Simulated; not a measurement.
**RbCNO: a trial structure relaxed**

Aim: relax RbCNO from this start, structure listed in a database for this formula (Ima2, No. 46), and see where it ends.

Computed with an electronic-structure code (DFT r2SCAN, scalar-relativistic, plane waves, PAW, unless a step's input says otherwise).

## (1) Starting point

Symmetry: Ima2, No. 46, orthorhombic system. The conventional cell has a = 7.532 Å, b = 6.386 Å, c = 6.412 Å, α = 90.00°, β = 90.00°, γ = 90.00°. Rb (site symmetry 2) is surrounded by 4 N at 3.11 to 3.13 Å and 4 O at 3.12 to 3.14 Å. Around C (site symmetry m) lie 1 N at 1.20 Å and 1 O at 1.23 Å. N (site symmetry m) has 1 C at 1.20 Å in its first shell of neighbours. O (site symmetry m) is surrounded by 1 C at 1.23 Å.

Structure file:

```xyz
8
Lattice="-3.7661 3.1929 3.2058 3.7661 -3.1929 3.2058 3.7661 3.1929 -3.2058" Properties=species:S:1:pos:R:3 pbc="T T T"
Rb    0.0000    0.0000    1.5904
Rb    3.7661    0.0000    1.5904
C    -1.8830    3.1785    1.6118
C     1.8830    3.2073    1.6118
N    -1.8830    2.3399    2.4666
N     5.6491    0.8530   -0.7392
O     1.8830    0.8604    3.9487
O     1.8830    2.3325    0.7428
```

## (2) Probe: one point at the start

Contents of input.yaml:

```yaml
crystal:
  lattice:
    - [-3.766085, 3.192872, 3.205808]
    - [3.766085, -3.192872, 3.205808]
    - [3.766085, 3.192872, -3.205808]
  atoms:
    - { symbol: Rb, position: [0.248043, 0.248043, 0.0] }
    - { symbol: Rb, position: [0.248043, 0.748043, 0.5] }
    - { symbol: C, position: [0.749127, 0.001385, 0.247742] }
    - { symbol: C, position: [0.753643, 0.501385, 0.752258] }
    - { symbol: "N", position: [0.751137, 0.134712, 0.116425] }
    - { symbol: "N", position: [0.018287, 0.634712, 0.883575] }
    - { symbol: O, position: [0.750594, 0.865859, 0.384735] }
    - { symbol: O, position: [0.481124, 0.365859, 0.615265] }
basis:
  ecutwfc: 500
kpoints:
  mp_grid: { grid: [4, 4, 4] }
hamiltonian:
  xc: r2scan
scf:
  occupations: { method: gaussian, width: 0.1 }
  lower_state_search: "off"
output:
  forces: true
  stress: true
  eigenvalues: true
```

The run is started by

```console
dft run input.yaml --threads 1 --pin off --max-ram 2560MiB --backend cpu --events-out ev --progress --plain --runs-dir out
```

The program printed (excerpt; [...] marks lines left out):

```text
Warning: RAYON_NUM_THREADS=1 ignored (pool sized by the plan → 1); use --threads N
[...]
Pseudopotentials: kind: paw
Pseudopotential: Rb, paw, valence charge 9, recommended cutoff 500 eV (meta_gga), Rb.paw
Pseudopotential: C, paw, valence charge 4, recommended cutoff 500 eV (meta_gga), C.paw
Pseudopotential: N, paw, valence charge 5, recommended cutoff 500 eV (meta_gga), N.paw
Pseudopotential: O, paw, valence charge 6, recommended cutoff 500 eV (meta_gga), O.paw
Functional definition: r2SCAN
[...]
Crystal: 8 atoms, lattice volume = 154.195 Å³
Basis set: ecut = 500 eV, 3929 PW (Γ), exchange–correlation on 180×180×180 points (64 copies of the dense FFT grid, shifted against one another)
[...]
E sigma→0 (E₀):  -8969.499981 eV
Fermi energy:    3.997912 eV
[...]
--- Forces (eV/Å), atoms counted from 1 ---
  atom   1  Rb    -0.00000000    -0.00000000    -0.01155252
  atom   2  Rb     0.00000000     0.00000000    -0.01155252
  atom   3  C     -0.00000000     0.08181771     0.01709270
  atom   4  C     -0.00000000    -0.08181771     0.01709270
  atom   5  N     -0.00000000     0.63160076    -0.67139297
  atom   6  N      0.00000000    -0.63160076    -0.67139297
  atom   7  O      0.00000000    -0.71045611     0.66584611
  atom   8  O     -0.00000000     0.71045611     0.66584611
[...]
--- Stress (GPa, compression-positive) ---
       -0.914654       0.000000      -0.000000
        0.000000      -3.583398       0.000000
       -0.000000       0.000000      -3.488539
  P = ⅓ Tr σ = -2.6622 GPa (-26.622 kbar)
--- Band table (eV; the first three rows and the last of 18) ---
[...]
```

Wall time 21 s (1 thread of Arm Neoverse V2, shared host); peak memory 0.73 GiB.

From the probe: pressure -2.7 GPa, largest force 0.97 eV/Å, gap on this mesh 5.04 eV. With stress or forces this large, a rough relaxation on a coarse mesh goes ahead of the careful one.

[end of part 1 of 3]
